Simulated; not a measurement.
# Au, Au65 defect cell: relaxing cell and atoms and single point, part 2 of 2

Aim: for Au, Au65 defect cell, 3 runs in a chain (relaxing cell and atoms and single point).

DFT PBEsol, scalar-relativistic, plane waves, PAW.

### 4 Relaxing cell and atoms: Au65 defect cell

It takes the final geometry of step 3: 1 atom is set at new places; Au added.

The input, input.yaml:

```yaml
crystal:
  lattice:
    - [0.0, 8.1672427394, 8.1672427394]
    - [8.1672427394, 0.0, 8.1672427394]
    - [8.1672427394, 8.1672427394, 0.0]
  atoms:
    - { symbol: Au, position: [-0.075, -0.075, 0.075] }
    - { symbol: Au, position: [0.0, 0.0, 0.25] }
    - { symbol: Au, position: [0.0, 0.0, 0.5] }
    - { symbol: Au, position: [0.0, 0.0, 0.75] }
    - { symbol: Au, position: [0.0, 0.25, 0.0] }
    - { symbol: Au, position: [0.0, 0.25, 0.25] }
    - { symbol: Au, position: [0.0, 0.25, 0.5] }
    - { symbol: Au, position: [0.0, 0.25, 0.75] }
    - { symbol: Au, position: [0.0, 0.5, 0.0] }
    - { symbol: Au, position: [0.0, 0.5, 0.25] }
    - { symbol: Au, position: [0.0, 0.5, 0.5] }
    - { symbol: Au, position: [0.0, 0.5, 0.75] }
    - { symbol: Au, position: [0.0, 0.75, 0.0] }
    - { symbol: Au, position: [0.0, 0.75, 0.25] }
    - { symbol: Au, position: [0.0, 0.75, 0.5] }
    - { symbol: Au, position: [0.0, 0.75, 0.75] }
    - { symbol: Au, position: [0.25, 0.0, 0.0] }
    - { symbol: Au, position: [0.25, 0.0, 0.25] }
    - { symbol: Au, position: [0.25, 0.0, 0.5] }
    - { symbol: Au, position: [0.25, 0.0, 0.75] }
    - { symbol: Au, position: [0.25, 0.25, 0.0] }
    - { symbol: Au, position: [0.25, 0.25, 0.25] }
    - { symbol: Au, position: [0.25, 0.25, 0.5] }
    - { symbol: Au, position: [0.25, 0.25, 0.75] }
    - { symbol: Au, position: [0.25, 0.5, 0.0] }
    - { symbol: Au, position: [0.25, 0.5, 0.25] }
    - { symbol: Au, position: [0.25, 0.5, 0.5] }
    - { symbol: Au, position: [0.25, 0.5, 0.75] }
    - { symbol: Au, position: [0.25, 0.75, 0.0] }
    - { symbol: Au, position: [0.25, 0.75, 0.25] }
    - { symbol: Au, position: [0.25, 0.75, 0.5] }
    - { symbol: Au, position: [0.25, 0.75, 0.75] }
    - { symbol: Au, position: [0.5, 0.0, 0.0] }
    - { symbol: Au, position: [0.5, 0.0, 0.25] }
    - { symbol: Au, position: [0.5, 0.0, 0.5] }
    - { symbol: Au, position: [0.5, 0.0, 0.75] }
    - { symbol: Au, position: [0.5, 0.25, 0.0] }
    - { symbol: Au, position: [0.5, 0.25, 0.25] }
    - { symbol: Au, position: [0.5, 0.25, 0.5] }
    - { symbol: Au, position: [0.5, 0.25, 0.75] }
    - { symbol: Au, position: [0.5, 0.5, 0.0] }
    - { symbol: Au, position: [0.5, 0.5, 0.25] }
    - { symbol: Au, position: [0.5, 0.5, 0.5] }
    - { symbol: Au, position: [0.5, 0.5, 0.75] }
    - { symbol: Au, position: [0.5, 0.75, 0.0] }
    - { symbol: Au, position: [0.5, 0.75, 0.25] }
    - { symbol: Au, position: [0.5, 0.75, 0.5] }
    - { symbol: Au, position: [0.5, 0.75, 0.75] }
    - { symbol: Au, position: [0.75, 0.0, 0.0] }
    - { symbol: Au, position: [0.75, 0.0, 0.25] }
    - { symbol: Au, position: [0.75, 0.0, 0.5] }
    - { symbol: Au, position: [0.75, 0.0, 0.75] }
    - { symbol: Au, position: [0.75, 0.25, 0.0] }
    - { symbol: Au, position: [0.75, 0.25, 0.25] }
    - { symbol: Au, position: [0.75, 0.25, 0.5] }
    - { symbol: Au, position: [0.75, 0.25, 0.75] }
    - { symbol: Au, position: [0.75, 0.5, 0.0] }
    - { symbol: Au, position: [0.75, 0.5, 0.25] }
    - { symbol: Au, position: [0.75, 0.5, 0.5] }
    - { symbol: Au, position: [0.75, 0.5, 0.75] }
    - { symbol: Au, position: [0.75, 0.75, 0.0] }
    - { symbol: Au, position: [0.75, 0.75, 0.25] }
    - { symbol: Au, position: [0.75, 0.75, 0.5] }
    - { symbol: Au, position: [0.75, 0.75, 0.75] }
    - { symbol: Au, position: [0.075, 0.075, -0.075] }
scf:
  occupations: { method: methfessel_paxton, width: 0.1 }
output:
  forces: true
  stress: false
  eigenvalues: true
hamiltonian:
  xc: pbesol
kpoints:
  mp_grid: { grid: [4, 4, 4] }
relax:
  f_tol: 0.02
  adjacent_minimum: "off"
  escape_saddle: false
  cell: { stress_tol: 0.05 }
```

The run is started by

```sh
$ dft run input.yaml --threads 8 --pin off --max-ram 24576MiB --backend cpu --events-out ev --progress --plain --runs-dir out
```

Standard output:

```text
Warning: RAYON_NUM_THREADS=8 ignored (pool sized by the plan → 8); use --threads N
Engine: dft, x86_64-unknown-linux-gnu
Pseudopotentials: kind: paw
Pseudopotential: Au, paw, valence charge 19, recommended cutoff 420 eV (normal), Au.paw
Functional definition: PBEsol
  exchange = pbesol_x
  correlation = pbesol_c
Crystal: 65 atoms, lattice volume = 1089.573 Å³
Basis set: ecut = 420 eV, 21331 PW (Γ), exchange–correlation on 160×160×160 points (8 copies of the dense FFT grid, shifted against one another)
Bands: 741, of which v1, the nominal top of the filled ones, is band 618 counted from 1 (617 counted from 0)
Symmetry: 16 space group operations
Space group: I4/mmm (ITA 139), of the structure as read, at distance tolerance 1.0e-4 Å
k-points: 13 of 64
Non-local potential: Au, projectors of the file, l = 0: 3, l = 1: 2, l = 2: 2, l = 3: 1
PAW form: soft (Blöchl's): semilocal exchange-correlation on the pseudo side does not see the compensation charge
PAW frozen core: Au, regenerated for the run's functional, and the local potential with it (the file was generated under x = pbe(κ = 0.804, μ = 0.2195149727645171), c = pbe(β = 0.06672455060314922))
PAW one-centre angular grid: Au, 590 points (default); XC on 64 Gauss nodes
Initial density: superposition of atomic densities (neutral atoms: chi_scale 0, normalization atom), corrected by the library's trained network
Initial wavefunctions: pseudopotential atomic-orbital guess
Functional: x = pbesol(κ = 0.804, μ = 0.12345679012345678), c = pbesol(β = 0.046)
SCF iter   1: F=—  HF=-845445.107196 eV  |F-HF|=—  |Δ(HF+E_count)|=         —  Δρ=6.42e-3  dr2=5.37e-1  ethr=1.77e-3  ⟨swp⟩=5.5  Hψ=32891  notcnv=0  defer=646
preconditioner: auto → Kerker (q_TF=auto, 2.786 Å⁻¹)  [metal: Δε(μ)=0.043 eV  Ē_g=10.578 eV  σ=0.100 eV  W_gap=0.34  n_scr=410 (ndim 8)  ℏωp=30.1 eV  f_vac=0.000  D(μ)=21.97/eV (n_scr^D=136)]
SCF iter   2: F=—  HF=-845445.008175 eV  |F-HF|=—  |Δ(HF+E_count)|=   9.90e-2  S|Δr|=    0.00e0  Δρ=2.83e-3  dr2=1.21e-1  ethr=4.35e-5  ⟨swp⟩=1.5  Hψ=12158  notcnv=0  defer=950
SCF iter   3: F=—  HF=-845444.981946 eV  |F-HF|=—  |Δ(HF+E_count)|=   2.62e-2  S|Δr|=    0.00e0  Δρ=6.64e-4  dr2=1.52e-2  ethr=9.80e-6  ⟨swp⟩=2.0  Hψ=12828  notcnv=0  defer=950
SCF iter   4: F=—  HF=-845444.980399 eV  |F-HF|=—  |Δ(HF+E_count)|=   1.55e-3  S|Δr|=    0.00e0  Δρ=2.22e-4  dr2=1.99e-3  ethr=1.23e-6  ⟨swp⟩=2.0  Hψ=12835  notcnv=0  defer=950
SCF iter   5: F=—  HF=-845444.980049 eV  |F-HF|=—  |Δ(HF+E_count)|=   3.50e-4  S|Δr|=    0.00e0  Δρ=8.74e-5  dr2=3.43e-4  ethr=1.61e-7  ⟨swp⟩=2.0  Hψ=16203  notcnv=0  defer=950
SCF iter   6: F=—  HF=-845444.979999 eV  |F-HF|=—  |Δ(HF+E_count)|=   5.05e-5  S|Δr|=    0.00e0  Δρ=3.88e-5  dr2=2.31e-5  ethr=2.77e-8  ⟨swp⟩=2.0  Hψ=12700  notcnv=0  defer=950
SCF iter   7: F=—  HF=-845444.982575 eV  |F-HF|=—  |Δ(HF+E_count)|=   2.58e-3  S|Δr|=    0.00e0  Δρ=1.06e-5  dr2=2.59e-6  ethr=1.87e-9  ⟨swp⟩=2.0  Hψ=13131  notcnv=0  defer=955
SCF iter   8: F=—  HF=-845444.982575 eV  |F-HF|=—  |Δ(HF+E_count)|=   3.60e-7  S|Δr|=    0.00e0  Δρ=4.45e-6  dr2=3.32e-7  ethr=2.10e-10  ⟨swp⟩=2.0  Hψ=12831  notcnv=0  defer=955
SCF iter   9: F=-845444.982575 eV  HF=-845444.982575 eV  |F-HF|=2.19e-8  |Δ(HF+E_count)|=   7.32e-8  S|Δr|=    0.00e0  Δρ=1.33e-6  dr2=3.23e-8  ethr=8.10e-12  ⟨swp⟩=11.0  Hψ=48405  notcnv=0
SCF 1 converged in 9 iterations: F = -845444.982575 eV  dr2 = 3.23e-8
relax step   1: F+E_penalty+E_count = -845444.98257497 eV  Δ(F+E_penalty+E_count) = +0.000e0 eV  max|allowed force component| = 1.288e1 eV/Å  Δτ_max = 0.0000 Å  P = +10.851 GPa  Ω = 1089.573 Å³  (9 SCF iters, dr2 threshold 1.00e-7 eV, accepted)
[... 14 lines left out ...]
relax step   2: F+E_penalty+E_count = -845455.85344670 eV  Δ(F+E_penalty+E_count) = -1.087e1 eV  max|allowed force component| = 4.480e0 eV/Å  Δτ_max = 0.1948 Å  P = -0.401 GPa  Ω = 1131.014 Å³  energy of the carried Pulay correction = -1.278e-2 eV  (7 SCF iters, dr2 threshold 6.50e-6 eV, accepted)
[... 24 lines left out ...]
relax step   4: F+E_penalty+E_count = -845457.65483929 eV  Δ(F+E_penalty+E_count) = -1.604e-2 eV  max|allowed force component| = 9.394e-2 eV/Å  Δτ_max = 0.0593 Å  P = -0.141 GPa  Ω = 1126.526 Å³  energy of the carried Pulay correction = -1.142e-2 eV  (6 SCF iters, dr2 threshold 5.39e-6 eV, accepted)
[... 20 lines left out ...]
relax step   6: F+E_penalty+E_count = -845457.66818985 eV  Δ(F+E_penalty+E_count) = -9.303e-5 eV  max|allowed force component| = 2.792e-4 eV/Å  Δτ_max = 0.0025 Å  P = +0.000 GPa  Ω = 1125.429 Å³  energy of the carried Pulay correction = -1.108e-2 eV  (5 SCF iters, dr2 threshold 3.21e-8 eV, accepted)
[... 8 lines left out ...]
relax step   7: F+E_penalty+E_count = -845457.67789087 eV  Δ(F+E_penalty+E_count) = -9.701e-3 eV  max|allowed force component| = 2.578e-4 eV/Å  Δτ_max = 0.0000 Å  P = -0.009 GPa  Ω = 1125.429 Å³  stress off target by 9.79e-3 GPa  SCF on the basis re-selected at this cell (its energy is not comparable with the rows above)  (5 SCF iters)
[... 1 line left out ...]
SCF converged after 5 iterations
Stability not checked: this state was not tested for a lower state beside it, because cold or Methfessel-Paxton smearing, or corrected tetrahedra, fill the levels in a way that the test cannot read (fill_not_monotonic; see scf.lower_state_search)
Free energy (F): -845457.677891 eV
Harris-Foulkes:  -845457.677891 eV  (|F-HF|=1.16e-10)
Internal energy: -845457.682701 eV  (E = F + TS)
E sigma→0 (E₀):  -845457.679094 eV
Entropy (-TS):   0.004811 eV (0.074 meV/atom)
Fermi energy:    19.945844 eV
--- Per-component energies (eV) ---
  E_band       = -14149.824781
  E_kinetic    = 39303.749685
  E_local      = -113224.277709  (includes V_loc(G=0)·N_el)
  E_nonlocal   = 5047.233868
  E_hartree    = 48103.276510
  E_xc         = -14725.042117
  E_vxc        = -17845.683409  (∫ρ·V_xc dr)
  E_paw        = -621773.739096  (= ΣΔE_a)
  E_vpaw       = -23637.488603  (= ΣTr[D̂ρ^β])
  E_aug_tail   = 0.090223  (compensation charges beyond the density's cutoff)
  E_ewald      = -188209.090206
  E_core_change = 20.116140  (= ΣΔE_core)
  E_smearing   = 0.004811  (= −TS)
  E_closure    = -0.000000  (closes the sum)
  Σ components = -845457.677891   (vs F -845457.677891, Δ=0.00e0)
--- Forces (eV/Å), atoms counted from 1 ---
  atom   1  Au     0.00000000     0.00000000     0.00019429
  atom   2  Au     0.00004775     0.00004775     0.00000000
  atom   3  Au     0.00000000     0.00000000     0.00000000
  atom   4  Au    -0.00004775    -0.00004775    -0.00000000
  atom   5  Au    -0.00014374    -0.00000000     0.00002815
  atom   6  Au     0.00001016    -0.00005482    -0.00013347
  atom   7  Au     0.00005482    -0.00001016    -0.00013347
  atom   8  Au    -0.00000000     0.00014374     0.00002815
  atom   9  Au     0.00000000     0.00000000    -0.00000000
  atom  10  Au    -0.00007050     0.00007050    -0.00025778
  atom  11  Au     0.00000000     0.00000000     0.00000000
  atom  12  Au     0.00007050    -0.00007050     0.00025778
  atom  13  Au     0.00014374     0.00000000    -0.00002815
  atom  14  Au     0.00000000    -0.00014374    -0.00002815
  atom  15  Au    -0.00005482     0.00001016     0.00013347
  atom  16  Au    -0.00001016     0.00005482     0.00013347
  atom  17  Au     0.00000000    -0.00014374     0.00002815
  atom  18  Au    -0.00005482     0.00001016    -0.00013347
  atom  19  Au    -0.00001016     0.00005482    -0.00013347
  atom  20  Au     0.00014374     0.00000000     0.00002815
  atom  21  Au     0.00007050     0.00007050     0.00025778
  atom  22  Au     0.00000000    -0.00000000     0.00000000
  atom  23  Au    -0.00007050    -0.00007050     0.00025778
  atom  24  Au     0.00000000     0.00000000    -0.00018736
  atom  25  Au    -0.00001016    -0.00005482     0.00013347
  atom  26  Au     0.00005482     0.00001016     0.00013347
  atom  27  Au    -0.00000000     0.00009190    -0.00004353
  atom  28  Au    -0.00009190     0.00000000    -0.00004353
  atom  29  Au    -0.00004775     0.00004775    -0.00000000
  atom  30  Au     0.00000000    -0.00000794    -0.00000000
  atom  31  Au     0.00000993    -0.00000993    -0.00000000
  atom  32  Au     0.00000794     0.00000000     0.00000000
  atom  33  Au    -0.00000000     0.00000000    -0.00000000
  atom  34  Au     0.00007050    -0.00007050    -0.00025778
  atom  35  Au    -0.00000000     0.00000000    -0.00000000
  atom  36  Au    -0.00007050     0.00007050     0.00025778
  atom  37  Au    -0.00005482    -0.00001016     0.00013347
  atom  38  Au     0.00001016     0.00005482     0.00013347
  atom  39  Au     0.00009190     0.00000000    -0.00004353
  atom  40  Au    -0.00000000    -0.00009190    -0.00004353
  atom  41  Au     0.00000000    -0.00000000    -0.00000000
  atom  42  Au    -0.00000993    -0.00000993     0.00000000
  atom  43  Au     0.00000000     0.00000000     0.00000000
  atom  44  Au     0.00000993     0.00000993    -0.00000000
  atom  45  Au     0.00005482     0.00001016    -0.00013347
  atom  46  Au     0.00000000     0.00009190     0.00004353
  atom  47  Au    -0.00009190    -0.00000000     0.00004353
  atom  48  Au    -0.00001016    -0.00005482    -0.00013347
  atom  49  Au    -0.00000000     0.00014374    -0.00002815
  atom  50  Au    -0.00014374    -0.00000000    -0.00002815
  atom  51  Au     0.00001016    -0.00005482     0.00013347
  atom  52  Au     0.00005482    -0.00001016     0.00013347
  atom  53  Au     0.00004775    -0.00004775    -0.00000000
  atom  54  Au    -0.00000794     0.00000000    -0.00000000
  atom  55  Au    -0.00000993     0.00000993     0.00000000
  atom  56  Au     0.00000000     0.00000794     0.00000000
  atom  57  Au     0.00001016     0.00005482    -0.00013347
  atom  58  Au     0.00009190    -0.00000000     0.00004353
  atom  59  Au     0.00000000    -0.00009190     0.00004353
  atom  60  Au    -0.00005482    -0.00001016    -0.00013347
  atom  61  Au    -0.00007050    -0.00007050    -0.00025778
  atom  62  Au     0.00000000     0.00000000     0.00018736
  atom  63  Au     0.00007050     0.00007050    -0.00025778
  atom  64  Au    -0.00000000     0.00000000     0.00000000
  atom  65  Au     0.00000000     0.00000000    -0.00019429
  max |Σ_I F_I| component: 1.04e-17 eV/Å
--- Stress (GPa, compression-positive) ---
       -0.009789       0.000000       0.000000
        0.000000      -0.009789       0.000000
        0.000000       0.000000      -0.008630
  P = ⅓ Tr σ = -0.0094 GPa (-0.094 kbar)
--- Band table (eV; the first three rows and the last of 13) ---
[... 4 lines left out ...]
--- Relaxed structure (6 steps of the walk, 6 accepted, 1 SCFs on fresh bases) ---
  F+E_penalty+E_count = -845457.67789087 eV   max|allowed force component| = 2.578e-4 eV/Å   (the final SCF, on the basis selected at the relaxed cell)
  cell:  # Å, volume = 1125.4293 Å³
    - [0.0, 8.32031135797217, 8.128475096256482]
    - [8.32031135797217, 2.493664041927624e-89, 8.128475096256482]
    - [8.32031135797217, 8.32031135797217, 2.493664041927624e-89]
  atoms:
    - { symbol: Au, position: [-0.07657936080755903, -0.07657936080755903, 0.07657936080755903] }
    - { symbol: Au, position: [4.005478543297907e-20, 4.005478543297907e-20, 0.24557757139292416] }
    - { symbol: Au, position: [4.0054785432979e-20, 4.0054785432979e-20, 0.5] }
    - { symbol: Au, position: [4.0054785432978976e-20, 4.0054785432978976e-20, 0.7544224286070756] }
    - { symbol: Au, position: [-0.022767376576762977, 0.272469719834591, 0.022767376576762977] }
    - { symbol: Au, position: [-0.0004343663855164853, 0.24927791868488025, 0.25713647226695757] }
    - { symbol: Au, position: [-0.0004343663855163743, 0.24927791868488014, 0.4940199754336786] }
    - { symbol: Au, position: [-0.022767376576763032, 0.27246971983459106, 0.7275302801654089] }
    - { symbol: Au, position: [0.0, 0.5, 0.0] }
    - { symbol: Au, position: [0.0020642001312869973, 0.5041982803515144, 0.2468687597585993] }
    - { symbol: Au, position: [0.0, 0.5, 0.5] }
    - { symbol: Au, position: [-0.002064200131286942, 0.49580171964848563, 0.7531312402414005] }
    - { symbol: Au, position: [0.022767376576763032, 0.7275302801654089, -0.022767376576763032] }
    - { symbol: Au, position: [0.022767376576762977, 0.727530280165409, 0.272469719834591] }
    - { symbol: Au, position: [0.00043436638551652695, 0.7507220813151196, 0.5059800245663213] }
    - { symbol: Au, position: [0.00043436638551652695, 0.7507220813151196, 0.7428635277330422] }
    - { symbol: Au, position: [0.272469719834591, -0.022767376576762977, 0.022767376576762977] }
    - { symbol: Au, position: [0.24927791868488025, -0.0004343663855164853, 0.25713647226695757] }
    - { symbol: Au, position: [0.24927791868488014, -0.0004343663855163743, 0.4940199754336786] }
    - { symbol: Au, position: [0.27246971983459106, -0.022767376576763032, 0.7275302801654089] }
    - { symbol: Au, position: [0.24686875975859934, 0.24686875975859934, 0.002064200131286914] }
    - { symbol: Au, position: [0.25, 0.25, 0.25] }
    - { symbol: Au, position: [0.24686875975859934, 0.24686875975859934, 0.5041982803515143] }
    - { symbol: Au, position: [0.24607781196178605, 0.24607781196178605, 0.753922188038214] }
    - { symbol: Au, position: [0.2571364722669575, 0.49401997543367865, -0.00043436638551641593] }
    - { symbol: Au, position: [0.2571364722669576, 0.49401997543367854, 0.2492779186848802] }
    - { symbol: Au, position: [0.2483934563618741, 0.49468260894702204, 0.5053173910529779] }
    - { symbol: Au, position: [0.24839345636187427, 0.4946826089470219, 0.7516065436381257] }
    - { symbol: Au, position: [0.24557757139292424, 0.7544224286070758, -1.1102230246251565e-16] }
    - { symbol: Au, position: [0.2603293340168378, 0.7396706659831622, 0.2603293340168378] }
    - { symbol: Au, position: [0.2544857560948107, 0.7455142439051893, 0.4999999999999999] }
    - { symbol: Au, position: [0.2603293340168381, 0.7396706659831619, 0.7396706659831618] }
    - { symbol: Au, position: [0.5, 0.0, 0.0] }
    - { symbol: Au, position: [0.5041982803515144, 0.0020642001312869973, 0.2468687597585993] }
    - { symbol: Au, position: [0.5, 0.0, 0.5] }
    - { symbol: Au, position: [0.49580171964848563, -0.002064200131286942, 0.7531312402414005] }
    - { symbol: Au, position: [0.49401997543367865, 0.2571364722669575, -0.00043436638551641593] }
    - { symbol: Au, position: [0.49401997543367854, 0.2571364722669576, 0.2492779186848802] }
    - { symbol: Au, position: [0.49468260894702204, 0.2483934563618741, 0.5053173910529779] }
    - { symbol: Au, position: [0.4946826089470219, 0.24839345636187427, 0.7516065436381257] }
    - { symbol: Au, position: [0.5, 0.5, 0.0] }
    - { symbol: Au, position: [0.5, 0.5, 0.2544857560948106] }
    - { symbol: Au, position: [0.5, 0.5, 0.5] }
    - { symbol: Au, position: [0.5, 0.5, 0.7455142439051892] }
    - { symbol: Au, position: [0.5059800245663216, 0.7428635277330425, 0.0004343663855161939] }
    - { symbol: Au, position: [0.5053173910529778, 0.7516065436381258, 0.24839345636187415] }
    - { symbol: Au, position: [0.505317391052978, 0.7516065436381256, 0.494682608947022] }
    - { symbol: Au, position: [0.5059800245663216, 0.7428635277330425, 0.7507220813151193] }
    - { symbol: Au, position: [0.7275302801654089, 0.022767376576763032, -0.022767376576763032] }
    - { symbol: Au, position: [0.727530280165409, 0.022767376576762977, 0.272469719834591] }
    - { symbol: Au, position: [0.7507220813151196, 0.00043436638551652695, 0.5059800245663213] }
    - { symbol: Au, position: [0.7507220813151196, 0.00043436638551652695, 0.7428635277330422] }
    - { symbol: Au, position: [0.7544224286070758, 0.24557757139292424, -1.1102230246251565e-16] }
    - { symbol: Au, position: [0.7396706659831622, 0.2603293340168378, 0.2603293340168378] }
    - { symbol: Au, position: [0.7455142439051893, 0.2544857560948107, 0.4999999999999999] }
    - { symbol: Au, position: [0.739670665983162, 0.260329334016838, 0.739670665983162] }
    - { symbol: Au, position: [0.7428635277330425, 0.5059800245663216, 0.0004343663855161939] }
    - { symbol: Au, position: [0.7516065436381258, 0.5053173910529778, 0.24839345636187415] }
    - { symbol: Au, position: [0.7516065436381256, 0.505317391052978, 0.494682608947022] }
    - { symbol: Au, position: [0.7428635277330425, 0.5059800245663216, 0.7507220813151193] }
    - { symbol: Au, position: [0.7531312402414005, 0.7531312402414005, -0.002064200131286942] }
    - { symbol: Au, position: [0.7539221880382139, 0.7539221880382139, 0.24607781196178613] }
    - { symbol: Au, position: [0.7531312402414005, 0.7531312402414005, 0.49580171964848563] }
    - { symbol: Au, position: [0.75, 0.75, 0.7499999999999998] }
    - { symbol: Au, position: [0.07657936080755903, 0.07657936080755903, -0.07657936080755903] }
```

Run time: 61 min. Hardware: 8 threads of AMD EPYC (Zen 3), shared host; peak memory 16 GiB.

The steps of the relaxation:

| step | energy from step 1 (eV/cell) | largest force component (eV/Å) | pressure (GPa) | volume (Å³) |
| --- | --- | --- | --- | --- |
| 1 | 0.0000 | 12.8835 | 10.85 | 1089.57 |
| 2 | -10.8709 | 4.4797 | -0.40 | 1131.01 |
| 3 | -12.6562 | 0.2936 | 0.07 | 1124.76 |
| 4 | -12.6723 | 0.0939 | -0.14 | 1126.53 |
| 5 | -12.6855 | 0.0227 | 0.00 | 1125.41 |
| 6 | -12.6856 | 0.0003 | 0.00 | 1125.43 |
| 7 | -12.6953 | 0.0003 | -0.01 | 1125.43 |

Step 1 is the start. Step 7 repeats the geometry before it on a plane-wave basis chosen anew for that cell, so its energy need not be comparable with the rows above.

|  | before | after | change |
| --- | --- | --- | --- |
| a (Å) | 11.550 | 11.632 | +0.7 % |
| b (Å) | 11.550 | 11.632 | +0.7 % |
| c (Å) | 11.550 | 11.767 | +1.9 % |
| α (°) | 60.00 | 59.62 | -0.6 % |
| β (°) | 60.00 | 59.62 | -0.6 % |
| γ (°) | 60.00 | 60.77 | +1.3 % |
| volume (Å³/atom) | 16.76 | 17.31 | +3.3 % |
| shortest distance (Å) | 2.199 | 2.490 | +13.2 % |
| space group (0.01 Å) | I4/mmm | I4/mmm | same |

The run keeps the 16 symmetry operations of the start, so it could not have lowered the symmetry.

### 5 Results

This closing draws on all 2 parts.

```
step            system    k mesh  energy (eV)  gap on the mesh (eV)     time
   2                Au  20×20×20   -13007.100                  0.00    9.2 s
   3                Au     4×4×4  -832454.353                  0.00  3.3 min
   4  Au65 defect cell     4×4×4  -845457.679                  0.00   61 min
```

Totals of different systems or levels have different zeros; only balanced differences at one level mean anything.

```
                           quantity                                                                      value
relaxed cell, step 2 (conventional)  a = 4.084 Å, b = 4.084 Å, c = 4.084 Å, α = 90.00°, β = 90.00°, γ = 90.00°
```

Measured lattice constant a of Au: 4.078 Å (298 K; quoted in “Mechanisms for carbon adsorption on Au(110)-(2*1): A work function analysis”, 2018, arxiv:1805.06931). This calculation gives 4.084 Å (+0.1 %). That is the cell relaxed with PBEsol, without thermal expansion or zero-point motion. The runs treat Au without spin-orbit coupling.
